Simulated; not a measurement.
**Molecular dynamics of LuSeO3F**

The input (input.yaml):

```yaml
accuracy: low
crystal:
  lattice:
    - [-4.369896, -7.04032, 0.0]
    - [4.369896, -7.04032, 0.0]
    - [-0.611285, 0.0, 6.607043]
  atoms:
    - { symbol: Lu, position: [0.1067415, 0.6432585, 0.630593] }
    - { symbol: Lu, position: [0.8932585, 0.3567415, 0.369407] }
    - { symbol: Se, position: [0.7857055, 0.4642945, 0.852008] }
    - { symbol: Se, position: [0.2142945, 0.5357055, 0.147992] }
    - { symbol: O, position: [0.0812425, 0.6687575, 0.972185] }
    - { symbol: O, position: [0.9187575, 0.3312425, 0.027815] }
    - { symbol: O, position: [0.9409965, 0.4873305, 0.675996] }
    - { symbol: O, position: [0.2373305, 0.6909965, 0.324004] }
    - { symbol: O, position: [0.0590035, 0.5126695, 0.324004] }
    - { symbol: O, position: [0.7626695, 0.3090035, 0.675996] }
    - { symbol: F, position: [0.356575, 0.393425, 0.641314] }
    - { symbol: F, position: [0.643425, 0.606575, 0.358686] }
    - { symbol: Lu, position: [0.6067415, 0.1432585, 0.630593] }
    - { symbol: Lu, position: [0.3932585, 0.8567415, 0.369407] }
    - { symbol: Se, position: [0.2857055, 0.9642945, 0.852008] }
    - { symbol: Se, position: [0.7142945, 0.0357055, 0.147992] }
    - { symbol: O, position: [0.5812425, 0.1687575, 0.972185] }
    - { symbol: O, position: [0.4187575, 0.8312425, 0.027815] }
    - { symbol: O, position: [0.4409965, 0.9873305, 0.675996] }
    - { symbol: O, position: [0.7373305, 0.1909965, 0.324004] }
    - { symbol: O, position: [0.5590035, 0.0126695, 0.324004] }
    - { symbol: O, position: [0.2626695, 0.8090035, 0.675996] }
    - { symbol: F, position: [0.856575, 0.893425, 0.641314] }
    - { symbol: F, position: [0.143425, 0.106575, 0.358686] }
basis:
  ecutwfc: 420.0
kpoints:
  mp_grid: { grid: [2, 2, 2] }
hamiltonian:
  xc: pbesol
scf:
  occupations: { method: fermi_dirac, width: 0.36 }
  lower_state_search: "off"
md:
  timestep: 0.75
  n_steps: 230
  ensemble: nvt_langevin
  temperature: 4200.0
  initial_velocities: maxwell_boltzmann
  seed: 694776
  friction: 0.02
```

Run as:

```bash
$ dft run input.yaml --threads 4 --pin off --max-ram 10240MiB --backend cpu --events-out ev --progress --plain --runs-dir out
```

It starts from an unrelaxed structure (largest force component 1.42 eV/Å).

Output, in part (step lines):

```
md step     0: t =     0.00 fs  T =  4025.0 K  F+E_penalty+E_count = -90089.79931217 eV  E_kin = 12.486516 eV  (11 SCF iters)
md step     1: t =     0.75 fs  T =  4066.2 K  F+E_penalty+E_count = -90089.77306071 eV  E_kin = 12.614211 eV  (10 SCF iters)
md step     2: t =     1.50 fs  T =  4119.5 K  F+E_penalty+E_count = -90089.65530235 eV  E_kin = 12.779710 eV  (11 SCF iters)
md step     3: t =     2.25 fs  T =  4115.5 K  F+E_penalty+E_count = -90089.44733991 eV  E_kin = 12.767364 eV  (11 SCF iters)
md step     4: t =     3.00 fs  T =  4058.4 K  F+E_penalty+E_count = -90089.14788718 eV  E_kin = 12.590196 eV  (11 SCF iters)
md step     5: t =     3.75 fs  T =  3521.2 K  F+E_penalty+E_count = -90088.77560239 eV  E_kin = 10.923558 eV  (8 SCF iters)
md step     6: t =     4.50 fs  T =  3823.8 K  F+E_penalty+E_count = -90088.33856888 eV  E_kin = 11.862330 eV  (8 SCF iters)
md step     7: t =     5.25 fs  T =  3789.2 K  F+E_penalty+E_count = -90087.83758865 eV  E_kin = 11.755001 eV  (8 SCF iters)
[... lines left out ...]
md step   230: t =   172.50 fs  T =  4582.0 K  F+E_penalty+E_count = -90073.47678752 eV  E_kin = 14.214335 eV  (10 SCF iters)
```

The steps, from the saved trajectory:

```csv
time (fs),T (K),potential energy less start (eV)
0,4025,0.000
5.25,3789,1.962
10.5,2422,4.709
15.75,2800,4.216
21,3482,4.207
26.25,3497,5.797
31.5,3000,6.729
36.75,3699,7.581
42,3993,9.108
47.25,4391,9.420
52.5,3968,10.733
57.75,3680,12.269
63,3465,13.427
68.25,2782,13.423
73.5,3546,12.564
78.75,3650,12.065
84,3824,12.529
89.25,4049,13.194
94.5,3240,13.854
99.75,3471,14.602
105,3422,14.627
110.25,3157,14.187
115.5,2890,14.106
120.75,3508,14.442
126,3314,14.868
131.25,2776,14.628
136.5,3459,14.686
141.75,3880,15.581
147,3907,16.180
152.25,3545,15.477
157.5,3916,15.071
162.75,4077,16.466
168,4186,16.570
```

The run went to its last step. The mean temperature of the second half is 15 % below the set value. A run of 0.17 ps of so small a system gives no equilibrium averages. Limits of this set-up: coarse k mesh, low accuracy level.

Mean squared displacements from the first frame to the last, about the centre of mass: Lu 0.39 Å², Se 0.69 Å², O 0.58 Å², F 1.16 Å².

Last frame:

```xyz
24
Lattice="-4.3699 -7.0403 0.0000 4.3699 -7.0403 0.0000 -0.6113 0.0000 6.6070" Properties=species:S:1:pos:R:3
Lu 1.337 -5.970 3.762
Lu -1.802 -8.933 2.053
Se -2.956 -9.733 5.272
Se 2.108 -5.270 0.276
O 1.792 -6.321 5.596
O -1.473 -8.469 0.249
O -1.987 -10.894 4.118
O 1.665 -6.656 1.563
O 1.968 -3.814 1.272
O -2.100 -8.531 4.438
F -0.531 -6.196 3.177
F -0.013 -9.460 2.703
Lu -2.502 -5.491 3.835
Lu 2.302 -8.643 2.018
Se 2.091 -8.903 5.239
Se -3.009 -5.080 0.469
O -1.889 -4.698 5.605
O 1.696 -8.808 0.053
O 2.006 -10.033 3.898
O -2.735 -6.468 1.584
O -2.397 -3.752 1.704
O 1.089 -7.946 4.219
F 0.613 -13.252 5.009
F -0.165 -1.616 1.561
```

The run took 24 min on 4 threads of Intel(R) Xeon(R) Platinum 8375C CPU @ 2.90GHz (Ice Lake) (shared host), peak memory 2.1 GiB.
